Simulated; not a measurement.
# N in [He] 2s2 2p3: an all-electron calculation

Wanted: eigenvalues, radial structure and energy terms of neutral nitrogen.

The numbers are computed with a radial shooting solver on a logarithmic mesh, Libxc functionals (scalar-relativistic Kohn-Sham, SCAN, spin-unpolarised, spherical densities, finite nucleus), except any that are marked as measured or tabulated.

**1. What is computed**

| Item | Value |
| --- | --- |
| element | nitrogen (Z = 7) |
| charge | 0 |
| electrons | 7 |
| configuration | [He] 2s2 2p3 |
| nuclear rms radius | 2.5582 fm |

The outer shells:

N
```
[He] core
2s [↑↓]
2p [↑ ][↑ ][↑ ]
```

**2. The run**

Settings of this run:

```text
Z 7
configuration [He] 2s2 2p3 3s0 3p0
relativity scalar-relativistic
functional scan,scan
spin unpolarised
nucleus finite rms 2.5582 fm
c 137.035999084
```

The run is started by

```bash
python run_ks.py task.json out
```

This one command runs every case of the session in turn.

What does the calculation give?

**Answer**, as computed:

| quantity | value |
| --- | --- |
| total energy | -54.46420 hartree |
| exchange-correlation share of it | 12.09 % |
| −T/E | 0.9980 |
| highest occupied level | 2p, -7.196 eV |
| most extended occupied level | 2p, <r> = 1.48 bohr |
| radius at density 0.001 e/bohr³ | 3.45 bohr |
| maxima of the radial density | 2 |
| ionisation energy, NIST | 14.534 (exp.) eV |

What this shows: 2 principal shells are occupied and 2 maxima appear in the radial density. Minus the highest eigenvalue, 7.196 eV, is 50 % of the tabulated ionisation energy (14.534 eV); the potential of a semilocal functional falls off too fast, so its top eigenvalue is too shallow. Spin polarisation and multiplet splitting are left out.

**Sources of the measured values.**

NIST reports: ionisation energy of N 14.5341 eV.

Run time: the run behind this needed 0.1 s on one thread (processor not recorded).
